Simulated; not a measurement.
# WSe2: energy over two strains, part 2 of 4

How does the energy of WSe₂ (P-6m2, No. 187; 3 atoms in the cell) change over two coordinates at once? A grid of runs gives the map.

DFT LDA+D3(BJ), scalar-relativistic, plane waves, PAW.

## (4) Relaxing again on a mesh for the new cell

The input, input.yaml:

```yaml
crystal:
  lattice:
    - [3.2053188918, 0.0, 0.0]
    - [-1.6026594459, 2.7758875875, 0.0]
    - [0.0, 0.0, 6.7966549216]
  atoms:
    - { symbol: W, position: [0.0, 0.0, 0.0] }
    - { symbol: Se, position: [0.3333333333, 0.6666666667, 0.2463794228] }
    - { symbol: Se, position: [0.3333333333, 0.6666666667, 0.7536205772] }
basis:
  ecutwfc: 420
kpoints:
  mp_grid: { grid: [12, 12, 4] }
hamiltonian:
  xc: lda
  pseudopotentials: { kind: paw, paw: { folder: soft_1 } }
  dispersion: d3bj
scf:
  occupations: { method: gaussian, width: 0.02 }
output:
  forces: true
  stress: true
  eigenvalues: true
  write_density: true
  write_potential: true
  elf: true
  volumetric_format: npy
relax:
  adjacent_minimum: "off"
  f_tol: 0.005
  max_steps: 80
  cell: { stress_tol: 0.05 }
```

The run is started by

```sh
$ dft run input.yaml --threads 1 --pin off --max-ram 2048MiB --backend cpu --events-out ev --progress --plain --runs-dir out
```

Standard output:

```text
Warning: <dir> the record states the generating functional pbe (its physics header spells it `PBE`), which answers neither for hamiltonian.xc's functional nor for the lda family's — results may be inconsistent (PPs are generated against a specific XC)
Warning: <dir> the record states the generating functional pbe (its physics header spells it `PBE`), which answers neither for hamiltonian.xc's functional nor for the lda family's — results may be inconsistent (PPs are generated against a specific XC)
Warning: the engine holds no damping parameters fitted to this dispersion correction and functional, so the run takes those fitted to pbe (hamiltonian.dispersion, under Limitations)
Warning: RAYON_NUM_THREADS=1 ignored (pool sized by the plan → 1); use --threads N
Engine: dft, aarch64-unknown-linux-gnu
Pseudopotentials: kind: paw
Pseudopotential: W, paw, valence charge 14, recommended cutoff 420 eV (normal), <dir>
Pseudopotential: Se, paw, valence charge 16, recommended cutoff 420 eV (normal), <dir>
Functional definition: SPW92
  exchange = slater_x
  correlation = pw_c
Crystal: 3 atoms, lattice volume = 60.474 Å³
Basis set: ecut = 420 eV, 1199 PW (Γ)
Bands: 28, of which v1, the nominal top of the filled ones, is band 23 counted from 1 (22 counted from 0)
Symmetry: 12 space group operations
Space group: P-6m2 (ITA 187), of the structure as read, at distance tolerance 3.9e-5 Å
k-points: 57 of 576 (time reversal used)
Non-local potential: W, projectors of the file, l = 0: 3, l = 1: 2, l = 2: 2, l = 3: 1
Non-local potential: Se, projectors of the file, l = 0: 2, l = 1: 2, l = 2: 3, l = 3: 1
PAW form: soft (Blöchl's): semilocal exchange-correlation on the pseudo side does not see the compensation charge
PAW frozen core: W, regenerated for the run's functional, and the local potential with it (the file was generated under x = pbe(κ = 0.804, μ = 0.2195149727645171), c = pbe(β = 0.06672455060314922))
PAW frozen core: Se, regenerated for the run's functional, and the local potential with it (the file was generated under x = pbe(κ = 0.804, μ = 0.2195149727645171), c = pbe(β = 0.06672455060314922))
PAW one-centre angular grid: W, 590 points (default); XC on 64 Gauss nodes
PAW one-centre angular grid: Se, 590 points (default); XC on 64 Gauss nodes
Initial density: superposition of atomic densities (chi_scale 0.1, normalization cell, long waves kept (reshape's long-wave potential 0.05 eV rms))
Initial wavefunctions: pseudopotential atomic-orbital guess
Functional: x = slater, c = lda
SCF iter   1: F=—  HF=-20901.110057 eV  |F-HF|=—  |Δ(HF+E_count)|=         —  Δρ=3.87e-2  dr2=4.08e0  ethr=3.10e-3  ⟨swp⟩=6.3  Hψ=6584  notcnv=0
preconditioner: auto → Resta (q_TF=auto, 2.607 Å⁻¹)  ε∞=5.8  [insulator: Δε(μ)=1.269 eV  Ē_g=9.253 eV  σ=0.020 eV  W_gap=1.00  n_scr=22 (ndim 8)  ℏωp=20.3 eV  f_vac=0.076  D(μ)=0.00/eV (n_scr^D=0)  ε∞_Penn≈5.8]
SCF iter   2: F=—  HF=-20900.486689 eV  |F-HF|=—  |Δ(HF+E_count)|=   6.23e-1  Δρ=2.34e-2  dr2=4.72e-1  ethr=3.10e-3  ⟨swp⟩=2.7  Hψ=2398  notcnv=0  defer=57
SCF iter   3: F=—  HF=-20900.358800 eV  |F-HF|=—  |Δ(HF+E_count)|=   1.28e-1  Δρ=9.31e-3  dr2=1.53e-1  ethr=1.03e-3  ⟨swp⟩=2.0  Hψ=2173  notcnv=0  defer=57
SCF iter   4: F=—  HF=-20900.321552 eV  |F-HF|=—  |Δ(HF+E_count)|=   3.72e-2  Δρ=2.51e-3  dr2=6.00e-3  ethr=3.33e-4  ⟨swp⟩=2.3  Hψ=2177  notcnv=0  defer=57
SCF iter   5: F=—  HF=-20900.320588 eV  |F-HF|=—  |Δ(HF+E_count)|=   9.64e-4  Δρ=1.13e-3  dr2=1.38e-3  ethr=1.30e-5  ⟨swp⟩=2.0  Hψ=3124  notcnv=0  defer=57
SCF iter   6: F=—  HF=-20900.320568 eV  |F-HF|=—  |Δ(HF+E_count)|=   2.03e-5  Δρ=3.94e-4  dr2=9.99e-5  ethr=3.00e-6  ⟨swp⟩=2.0  Hψ=2960  notcnv=0  defer=57
SCF iter   7: F=—  HF=-20900.320615 eV  |F-HF|=—  |Δ(HF+E_count)|=   4.73e-5  Δρ=7.19e-5  dr2=2.34e-6  ethr=2.17e-7  ⟨swp⟩=2.1  Hψ=1967  notcnv=0  defer=56
SCF iter   8: F=—  HF=-20900.320616 eV  |F-HF|=—  |Δ(HF+E_count)|=   1.33e-6  Δρ=2.25e-5  dr2=2.54e-7  ethr=5.10e-9  ⟨swp⟩=2.9  Hψ=2653  notcnv=0  defer=56
SCF iter   9: F=-20900.320616 eV  HF=-20900.320616 eV  |F-HF|=3.90e-9  |Δ(HF+E_count)|=   1.24e-7  Δρ=6.39e-6  dr2=1.57e-8  ethr=2.17e-10  ⟨swp⟩=14.9  Hψ=11179  notcnv=0
SCF 1 converged in 9 iterations: F = -20900.320616 eV  dr2 = 1.57e-8
relax step   1: F+E_penalty+E_count = -20900.32061647 eV  Δ(F+E_penalty+E_count) = +0.000e0 eV  max|allowed force component| = 1.898e-2 eV/Å  Δτ_max = 0.0000 Å  P = -0.114 GPa  Ω = 60.474 Å³  (9 SCF iters, dr2 threshold 1.00e-7 eV, accepted)
Crystal: 3 atoms, lattice volume = 59.528 Å³
Basis set: ecut = 420 eV, 1187 PW (Γ)
Initial density: handed on by an earlier stage of this run
Initial wavefunctions: those handed on with the density
iter 1 solved again at ethr=6.95e-6 eV; its pass at ethr=3.10e-3 eV (dr2=3.20e-3 eV) is discarded
SCF iter   1: F=—  HF=-20900.320772 eV  |F-HF|=—  |Δ(HF+E_count)|=         —  Δρ=2.20e-3  dr2=3.17e-3  ethr=6.95e-6  ⟨swp⟩=2.0  Hψ=8681  notcnv=0
preconditioner: auto → Resta (q_TF=auto, 2.614 Å⁻¹)  ε∞=5.9  [insulator: Δε(μ)=0.996 eV  Ē_g=9.254 eV  σ=0.020 eV  W_gap=1.00  n_scr=22 (ndim 8)  ℏωp=20.4 eV  f_vac=0.091  D(μ)=0.00/eV (n_scr^D=0)  ε∞_Penn≈5.9]
SCF iter   2: F=—  HF=-20900.320131 eV  |F-HF|=—  |Δ(HF+E_count)|=   6.41e-4  Δρ=1.17e-3  dr2=8.97e-4  ethr=6.90e-6  ⟨swp⟩=2.0  Hψ=2004  notcnv=0
SCF iter   3: F=—  HF=-20900.319946 eV  |F-HF|=—  |Δ(HF+E_count)|=   1.85e-4  Δρ=3.61e-4  dr2=1.98e-4  ethr=1.95e-6  ⟨swp⟩=2.8  Hψ=2922  notcnv=0
SCF iter   4: F=—  HF=-20900.319924 eV  |F-HF|=—  |Δ(HF+E_count)|=   2.16e-5  Δρ=1.89e-4  dr2=3.16e-5  ethr=4.29e-7  ⟨swp⟩=2.0  Hψ=1812  notcnv=0
SCF iter   5: F=—  HF=-20900.319921 eV  |F-HF|=—  |Δ(HF+E_count)|=   3.20e-6  Δρ=5.47e-5  dr2=2.37e-6  ethr=6.87e-8  ⟨swp⟩=2.0  Hψ=2845  notcnv=0
SCF iter   6: F=—  HF=-20900.319920 eV  |F-HF|=—  |Δ(HF+E_count)|=   8.03e-7  Δρ=3.24e-5  dr2=6.38e-7  ethr=5.16e-9  ⟨swp⟩=2.0  Hψ=2813  notcnv=0
SCF iter   7: F=-20900.319920 eV  HF=-20900.319920 eV  |F-HF|=1.92e-9  |Δ(HF+E_count)|=   6.67e-8  Δρ=7.66e-6  dr2=3.13e-8  ethr=6.52e-10  ⟨swp⟩=9.9  Hψ=12860  notcnv=0
SCF 2 converged in 7 iterations: F = -20900.319920 eV  dr2 = 3.13e-8
  Residual-converged pass: ⟨swp⟩=1.0  Hψ=1826  notcnv=0  max |occ|·‖R‖ = 7.1e-9 eV (tolerance 1.0e-8 eV)  dr2=3.13e-8  dr2_onsite=1.26e-8  max |Δocc| = 3.5e-279
relax step   2: F+E_penalty+E_count = -20900.31992010 eV  Δ(F+E_penalty+E_count) = +6.964e-4 eV  max|allowed force component| = 8.546e-2 eV/Å  Δτ_max = 0.0282 Å  P = +0.098 GPa  Ω = 59.528 Å³  energy of the carried Pulay correction = +2.442e-4 eV  (7 SCF iters, dr2 threshold 3.00e-7 eV, rejected (line search))
Crystal: 3 atoms, lattice volume = 60.231 Å³
iter 1 solved again at ethr=4.50e-6 eV; its pass at ethr=3.10e-3 eV (dr2=2.07e-3 eV) is discarded
SCF iter   1: F=—  HF=-20900.321970 eV  |F-HF|=—  |Δ(HF+E_count)|=         —  Δρ=1.48e-3  dr2=1.86e-3  ethr=4.50e-6  ⟨swp⟩=2.0  Hψ=8103  notcnv=0
preconditioner: auto → Resta (q_TF=auto, 2.608 Å⁻¹)  ε∞=5.8  [insulator: Δε(μ)=1.057 eV  Ē_g=9.239 eV  σ=0.020 eV  W_gap=1.00  n_scr=22 (ndim 8)  ℏωp=20.3 eV  f_vac=0.102  D(μ)=0.00/eV (n_scr^D=0)  ε∞_Penn≈5.8]
SCF iter   2: F=—  HF=-20900.321618 eV  |F-HF|=—  |Δ(HF+E_count)|=   3.52e-4  Δρ=7.92e-4  dr2=4.45e-4  ethr=4.04e-6  ⟨swp⟩=2.0  Hψ=2054  notcnv=0
SCF iter   3: F=—  HF=-20900.321526 eV  |F-HF|=—  |Δ(HF+E_count)|=   9.24e-5  Δρ=2.67e-4  dr2=1.40e-4  ethr=9.68e-7  ⟨swp⟩=2.4  Hψ=2641  notcnv=0
SCF iter   4: F=—  HF=-20900.321510 eV  |F-HF|=—  |Δ(HF+E_count)|=   1.62e-5  Δρ=1.38e-4  dr2=1.54e-5  ethr=3.05e-7  ⟨swp⟩=2.0  Hψ=1820  notcnv=0
SCF iter   5: F=—  HF=-20900.321505 eV  |F-HF|=—  |Δ(HF+E_count)|=   4.41e-6  Δρ=3.36e-5  dr2=9.02e-7  ethr=3.34e-8  ⟨swp⟩=2.0  Hψ=2831  notcnv=0
SCF iter   6: F=—  HF=-20900.321505 eV  |F-HF|=—  |Δ(HF+E_count)|=   9.94e-8  Δρ=2.25e-5  dr2=2.45e-7  ethr=1.96e-9  ⟨swp⟩=2.0  Hψ=2834  notcnv=0
SCF iter   7: F=—  HF=-20900.321505 eV  |F-HF|=—  |Δ(HF+E_count)|=   1.53e-7  Δρ=3.68e-6  dr2=9.22e-9  ethr=5.34e-10  ⟨swp⟩=2.0  Hψ=2074  notcnv=0
SCF iter   8: F=—  HF=-20900.321506 eV  |F-HF|=—  |Δ(HF+E_count)|=   5.85e-9  Δρ=9.76e-7  dr2=3.76e-10  ethr=2.00e-11  ⟨swp⟩=2.0  Hψ=2702  notcnv=0
SCF iter   9: F=-20900.321506 eV  HF=-20900.321506 eV  |F-HF|=1.46e-11  |Δ(HF+E_count)|=  2.51e-10  Δρ=1.07e-7  dr2=5.67e-12  ethr=1.00e-12  ⟨swp⟩=4.9  Hψ=8147  notcnv=0
the search or the solves at the SCF's close seem to have found levels that the self-consistency loop had missed (the run counts 1). By its estimate they hold under 1e-12 electrons; where the run keeps them, the occupations were computed again with them
SCF 3 converged in 9 iterations: F = -20900.321506 eV  dr2 = 5.67e-12
relax step   3: F+E_penalty+E_count = -20900.32150551 eV  Δ(F+E_penalty+E_count) = -8.890e-4 eV  max|allowed force component| = 1.638e-2 eV/Å  Δτ_max = 0.0087 Å  P = -0.118 GPa  Ω = 60.231 Å³  energy of the carried Pulay correction = +6.234e-5 eV  (9 SCF iters, accepted)
Crystal: 3 atoms, lattice volume = 59.957 Å³
iter 1 solved again at ethr=8.20e-7 eV; its pass at ethr=3.10e-3 eV (dr2=3.77e-4 eV) is discarded
SCF iter   1: F=—  HF=-20900.321690 eV  |F-HF|=—  |Δ(HF+E_count)|=         —  Δρ=4.30e-4  dr2=3.73e-4  ethr=8.20e-7  ⟨swp⟩=2.0  Hψ=7658  notcnv=0
preconditioner: auto → Resta (q_TF=auto, 2.610 Å⁻¹)  ε∞=5.8  [insulator: Δε(μ)=1.054 eV  Ē_g=9.252 eV  σ=0.020 eV  W_gap=1.00  n_scr=22 (ndim 8)  ℏωp=20.3 eV  f_vac=0.100  D(μ)=0.00/eV (n_scr^D=0)  ε∞_Penn≈5.8]
SCF iter   2: F=—  HF=-20900.321631 eV  |F-HF|=—  |Δ(HF+E_count)|=   5.85e-5  Δρ=2.44e-4  dr2=4.94e-5  ethr=8.10e-7  ⟨swp⟩=2.0  Hψ=1798  notcnv=0
SCF iter   3: F=—  HF=-20900.321618 eV  |F-HF|=—  |Δ(HF+E_count)|=   1.36e-5  Δρ=9.09e-5  dr2=1.59e-5  ethr=1.07e-7  ⟨swp⟩=2.0  Hψ=1981  notcnv=0
SCF iter   4: F=—  HF=-20900.321615 eV  |F-HF|=—  |Δ(HF+E_count)|=   2.43e-6  Δρ=4.26e-5  dr2=1.42e-6  ethr=3.45e-8  ⟨swp⟩=2.0  Hψ=1937  notcnv=0
SCF iter   5: F=—  HF=-20900.321615 eV  |F-HF|=—  |Δ(HF+E_count)|=   1.42e-7  Δρ=9.21e-6  dr2=9.27e-8  ethr=2.54e-10  ⟨swp⟩=7.1  Hψ=11552  notcnv=0
SCF iter   6: F=-20900.321615 eV  HF=-20900.321615 eV  |F-HF|=1.15e-8  |Δ(HF+E_count)|=   4.05e-8  Δρ=6.62e-6  dr2=2.33e-8  ethr=2.01e-10  ⟨swp⟩=8.0  Hψ=10635  notcnv=0
SCF 4 converged in 6 iterations: F = -20900.321615 eV  dr2 = 2.33e-8
relax step   4: F+E_penalty+E_count = -20900.32161495 eV  Δ(F+E_penalty+E_count) = -1.094e-4 eV  max|allowed force component| = 1.333e-2 eV/Å  Δτ_max = 0.0050 Å  P = +0.110 GPa  Ω = 59.957 Å³  energy of the carried Pulay correction = +1.329e-4 eV  (6 SCF iters, dr2 threshold 1.17e-7 eV, accepted)
Crystal: 3 atoms, lattice volume = 60.092 Å³
iter 1 solved again at ethr=1.88e-7 eV; its pass at ethr=3.10e-3 eV (dr2=8.66e-5 eV) is discarded
SCF iter   1: F=—  HF=-20900.321678 eV  |F-HF|=—  |Δ(HF+E_count)|=         —  Δρ=2.13e-4  dr2=8.27e-5  ethr=1.88e-7  ⟨swp⟩=2.0  Hψ=7502  notcnv=0
preconditioner: auto → Resta (q_TF=auto, 2.609 Å⁻¹)  ε∞=5.8  [insulator: Δε(μ)=1.058 eV  Ē_g=9.247 eV  σ=0.020 eV  W_gap=1.00  n_scr=22 (ndim 8)  ℏωp=20.3 eV  f_vac=0.100  D(μ)=0.00/eV (n_scr^D=0)  ε∞_Penn≈5.8]
SCF iter   2: F=—  HF=-20900.321666 eV  |F-HF|=—  |Δ(HF+E_count)|=   1.17e-5  Δρ=1.20e-4  dr2=1.16e-5  ethr=1.80e-7  ⟨swp⟩=2.0  Hψ=1797  notcnv=0
SCF iter   3: F=—  HF=-20900.321664 eV  |F-HF|=—  |Δ(HF+E_count)|=   2.57e-6  Δρ=4.43e-5  dr2=3.71e-6  ethr=2.53e-8  ⟨swp⟩=2.0  Hψ=2000  notcnv=0
SCF iter   4: F=—  HF=-20900.321663 eV  |F-HF|=—  |Δ(HF+E_count)|=   5.20e-7  Δρ=2.16e-5  dr2=3.52e-7  ethr=8.07e-9  ⟨swp⟩=2.0  Hψ=1930  notcnv=0
SCF iter   5: F=-20900.321663 eV  HF=-20900.321663 eV  |F-HF|=2.42e-8  |Δ(HF+E_count)|=   3.88e-8  Δρ=4.56e-6  dr2=2.19e-8  ethr=1.47e-10  ⟨swp⟩=9.1  Hψ=11262  notcnv=0
SCF 5 converged in 5 iterations: F = -20900.321663 eV  dr2 = 2.19e-8
relax step   5: F+E_penalty+E_count = -20900.32166315 eV  Δ(F+E_penalty+E_count) = -4.821e-5 eV  max|allowed force component| = 5.994e-4 eV/Å  Δτ_max = 0.0026 Å  P = -0.000 GPa  Ω = 60.092 Å³  energy of the carried Pulay correction = +9.819e-5 eV  (5 SCF iters, dr2 threshold 6.75e-8 eV, accepted)
Initial wavefunctions: pseudopotential atomic-orbital guess (no wavefunctions were taken with the density)
iter 1 solved again at ethr=1.45e-7 eV; its pass at ethr=3.10e-3 eV (dr2=6.65e-5 eV) is discarded
SCF iter   1: F=—  HF=-20900.321576 eV  |F-HF|=—  |Δ(HF+E_count)|=         —  Δρ=1.40e-5  dr2=4.37e-8  ethr=1.45e-7  ⟨swp⟩=3.8  Hψ=10441  notcnv=0
preconditioner: auto → Resta (q_TF=auto, 2.609 Å⁻¹)  ε∞=5.8  [insulator: Δε(μ)=1.057 eV  Ē_g=9.247 eV  σ=0.020 eV  W_gap=1.00  n_scr=22 (ndim 8)  ℏωp=20.3 eV  f_vac=0.101  D(μ)=0.00/eV (n_scr^D=0)  ε∞_Penn≈5.8]
SCF iter   2: F=—  HF=-20900.321576 eV  |F-HF|=—  |Δ(HF+E_count)|=   6.28e-7  Δρ=8.36e-6  dr2=1.91e-8  ethr=9.51e-11  ⟨swp⟩=2.7  Hψ=3036  notcnv=0
SCF iter   3: F=—  HF=-20900.321576 eV  |F-HF|=—  |Δ(HF+E_count)|=   4.61e-9  Δρ=3.47e-6  dr2=7.81e-9  ethr=4.15e-11  ⟨swp⟩=1.8  Hψ=1776  notcnv=0
SCF iter   4: F=—  HF=-20900.321576 eV  |F-HF|=—  |Δ(HF+E_count)|=  4.58e-10  Δρ=1.06e-6  dr2=1.22e-9  ethr=1.70e-11  ⟨swp⟩=2.0  Hψ=1801  notcnv=0
SCF iter   5: F=—  HF=-20900.321576 eV  |F-HF|=—  |Δ(HF+E_count)|=  1.53e-10  Δρ=4.96e-7  dr2=2.10e-10  ethr=2.66e-12  ⟨swp⟩=2.1  Hψ=2004  notcnv=0
SCF iter   6: F=-20900.321576 eV  HF=-20900.321576 eV  |F-HF|=7.28e-12  |Δ(HF+E_count)|=  5.09e-11  Δρ=7.58e-8  dr2=4.01e-12  ethr=1.00e-12  ⟨swp⟩=5.1  Hψ=7838  notcnv=0
SCF 6 converged in 6 iterations: F = -20900.321576 eV  dr2 = 4.01e-12
relax step   6: F+E_penalty+E_count = -20900.32157554 eV  Δ(F+E_penalty+E_count) = +8.761e-5 eV  max|allowed force component| = 5.273e-4 eV/Å  Δτ_max = 0.0000 Å  P = -0.001 GPa  Ω = 60.092 Å³  stress off target by 1.31e-3 GPa  SCF on the basis re-selected at this cell (its energy is not comparable with the rows above)  (6 SCF iters)
basis re-selected at this cell: Δ(F+E_penalty+E_count) = +8.761e-5 eV, ΔP = -0.000 GPa vs the last step (what re-selecting the basis moved, of the pressure what is left beyond the Pulay correction that the steps carried, after the strain that the cell walked since its last selection, with what the two solves' SCF thresholds leave and, on support functions, any second-order correction that the steps lacked; it is no measure of the basis error at this ecutwfc). This SCF's stress stands 1.31e-3 GPa from its target on what of the cell is left free (relax.cell.stress_tol is 5.00e-2 GPa) and its largest allowed force component is 5.27e-4 eV/Å (relax.f_tol is 5.00e-3 eV/Å): within both
SCF converged after 6 iterations
Free energy (F): -20900.321576 eV
Harris-Foulkes:  -20900.321576 eV  (|F-HF|=7.28e-12)
Internal energy: -20900.321576 eV  (E = F + TS)
E sigma→0 (E₀):  -20900.321576 eV
Fermi energy:    12.790835 eV
--- Per-component energies (eV) ---
  E_band       = -868.158909
  E_kinetic    = 650.645208
  E_local      = -6439.642053  (includes V_loc(G=0)·N_el)
  E_nonlocal   = -720.012976
  E_hartree    = 3306.323997
  E_xc         = -438.103348
  E_vxc        = -416.166392  (∫ρ·V_xc dr)
  E_paw        = -12416.044997  (= ΣΔE_a)
  E_vpaw       = -555.630156  (= ΣTr[D̂ρ^β])
  E_aug_tail   = -0.000578  (compensation charges beyond the density's cutoff)
  E_ewald      = -4846.794942
  E_disp       = -1.409855  (pairwise vdW)
  E_core_change = 4.717969  (= ΣΔE_core)
  E_smearing   = -0.000000  (= −TS)
  E_closure    = 0.000000  (closes the sum)
  Σ components = -20900.321576   (vs F -20900.321576, Δ=0.00e0)
--- Forces (eV/Å), atoms counted from 1 ---
  atom   1  W      0.00000000     0.00000000    -0.00000000
  atom   2  Se     0.00000000    -0.00000000    -0.00052730
  atom   3  Se     0.00000000    -0.00000000     0.00052730
  max |Σ_I F_I| component: 1.39e-16 eV/Å
--- Stress (GPa, compression-positive) ---
       -0.001314      -0.000000       0.000000
       -0.000000      -0.001314       0.000000
        0.000000       0.000000       0.001003
  P = ⅓ Tr σ = -0.0005 GPa (-0.005 kbar)
--- Band table (eV; the first three rows and the last of 57) ---
  k-point 0: bands = ["-61.6760", "-35.5196", "-35.5196", "-35.5189", "-35.5189", "-35.4929", "-35.4929", "-35.4914", "-35.4914", "-35.4828", "-35.4793", "-25.9996", "-25.7697", "-25.7697", "-3.1334", "-1.5759", "5.1256", "9.8201", "9.8201", "10.9356", "11.0031", "11.0719", "11.0719", "15.4540", "15.4540", "15.4563", "15.4563", "17.1818"]
  k-point 1: bands = ["-61.6760", "-35.5196", "-35.5196", "-35.5189", "-35.5189", "-35.4928", "-35.4928", "-35.4915", "-35.4915", "-35.4823", "-35.4798", "-25.9996", "-25.7697", "-25.7697", "-3.0561", "-1.7186", "5.5071", "9.5288", "9.8294", "9.8294", "11.0533", "11.0533", "11.9568", "15.3435", "15.3435", "15.5915", "15.5915", "17.5601"]
  k-point 2: bands = ["-61.6760", "-35.5196", "-35.5196", "-35.5189", "-35.5189", "-35.4926", "-35.4926", "-35.4916", "-35.4916", "-35.4816", "-35.4805", "-25.9996", "-25.7698", "-25.7698", "-2.9618", "-1.8752", "6.0146", "8.6445", "9.8389", "9.8389", "11.0344", "11.0344", "12.2625", "15.3016", "15.3016", "15.6583", "15.6583", "17.9293"]
  k-point 56: bands = ["-61.6591", "-35.5175", "-35.5156", "-35.5154", "-35.5153", "-35.4952", "-35.4944", "-35.4933", "-35.4927", "-35.4785", "-35.4771", "-26.0039", "-25.9699", "-25.9247", "-0.4978", "-0.3259", "6.3468", "6.6957", "7.6266", "8.4731", "8.7792", "8.9966", "12.2146", "14.0432", "14.3489", "16.4235", "17.1844", "19.1023"]
--- Relaxed structure (5 steps of the walk, 4 accepted, 1 SCFs on fresh bases) ---
  F+E_penalty+E_count = -20900.32157554 eV   max|allowed force component| = 5.273e-4 eV/Å   (the final SCF, on the basis selected at the relaxed cell)
  cell:  # Å, volume = 60.0916 Å³
    - [3.2070427540205095, 1.913871547069938e-19, -8.322390604766255e-34]
    - [-1.6035213770102548, 2.7773804960045703, -3.046206381561388e-34]
    - [-1.764704822611044e-33, -1.764704822611044e-33, 6.746424085574946]
  atoms:
    - { symbol: W, position: [1.1280430096033638e-84, -2.8783559898885975e-17, -2.967364920549937e-67] }
    - { symbol: Se, position: [0.3333333333333333, 0.6666666666666666, 0.24801872308153428] }
    - { symbol: Se, position: [0.3333333333333333, 0.6666666666666666, 0.7519812769184657] }
```

It took 1.8 min on 1 thread of Arm Neoverse N1, shared host; peak memory 0.36 GiB.

The steps of the relaxation:

```
step  energy from step 1 (eV/cell)  largest force component (eV/Å)  pressure (GPa)  volume (Å³)
   1                        0.0000                          0.0190           -0.11        60.47
   2                        0.0007                          0.0855            0.10        59.53
   3                       -0.0009                          0.0164           -0.12        60.23
   4                       -0.0010                          0.0133            0.11        59.96
   5                       -0.0010                          0.0006            0.00        60.09
   6                       -0.0010                          0.0005            0.00        60.09
```

Step 1 is the start. Step 6 repeats the geometry before it on a plane-wave basis chosen anew for that cell, so its energy need not be comparable with the rows above. Step 2 was tried and not accepted.

|  | before | after | change |
| --- | --- | --- | --- |
| a (Å) | 3.205 | 3.207 | +0.1 % |
| b (Å) | 3.205 | 3.207 | +0.1 % |
| c (Å) | 6.797 | 6.746 | -0.7 % |
| volume (Å³/atom) | 20.16 | 20.03 | -0.6 % |
| shortest distance (Å) | 2.496 | 2.496 | 0.0 % |
| space group (0.01 Å) | P-6m2 | P-6m2 | same |

The run keeps the 12 symmetry operations of the start, so it could not have lowered the symmetry.

Density in a lattice plane of the grid's cell (edges 3.21 and 6.75 Å, at 0.667 of the third edge), which holds Se.

Values in e/Å³, 12 rows by 6 columns:
```
 0.41  0.43  0.44  0.43  0.40  0.46
 0.42  1.13  3.74  1.16  0.43  0.24
 0.42  4.01 48.38  4.58  0.45  0.19
 0.25  1.02  3.17  1.04  0.26  0.10
 0.08  0.23  0.32  0.23  0.08  0.04
 0.03  0.07  0.14  0.07  0.03  0.02
 0.08  0.23  0.32  0.23  0.08  0.04
 0.25  1.02  3.17  1.04  0.26  0.10
 0.42  4.01 48.38  4.58  0.45  0.19
 0.42  1.13  3.74  1.16  0.43  0.24
 0.41  0.43  0.44  0.43  0.40  0.46
 0.55  0.27  0.26  0.27  0.51  0.96
```
Columns run along the first of these edges and rows up along the second, over one cell in 6 and 12 even steps from the bottom left corner. Atoms in the plane (fractional): Se at (0.33, 0.25), Se at (0.33, 0.75).

ELF in the same plane.

Ten even steps from ' ' (0.01) to '@' (0.86):
```
::::----------::::::--::
--++**********++--::..::
**%%%%##**##%%%%**--..--
##%%##==::--##%%##==::==
##%%**::..::**%%##==::==
##%%%%**==**%%@@##--..--
##@@@@@@@@@@@@@@**::  ::
==%%@@@@@@@@@@%%==..  ..
..--==++++++==--..      
        ..              
..--==++++++==--..      
==%%@@@@@@@@@@%%==..  ..
##@@@@@@@@@@@@@@**::  ::
##%%%%**==**%%@@##--..--
##%%**::..::**%%##==::==
##%%##==::--##%%##==::==
**%%%%##**##%%%%**--..--
--++**********++--::..::
::::----------::::::--::
::::::::..::::::::--==--
```
Columns run along the first of these edges and rows up along the second, over one cell in 12 and 20 even steps from the bottom left corner. Atoms in the plane (fractional): Se at (0.33, 0.25), Se at (0.33, 0.75).

Both are smooth fields of the valence electrons: close to the nuclei they are not physical.

Maxima of ELF outside the ion cores: 0.88 beside Se, off the lines to its neighbours, 0.9 Å from Se; 0.79 on the Se–W line, 0.9 Å from Se; 0.50 between the atoms, 1.8 Å from W.

(Part 2 of 4 ends here.)
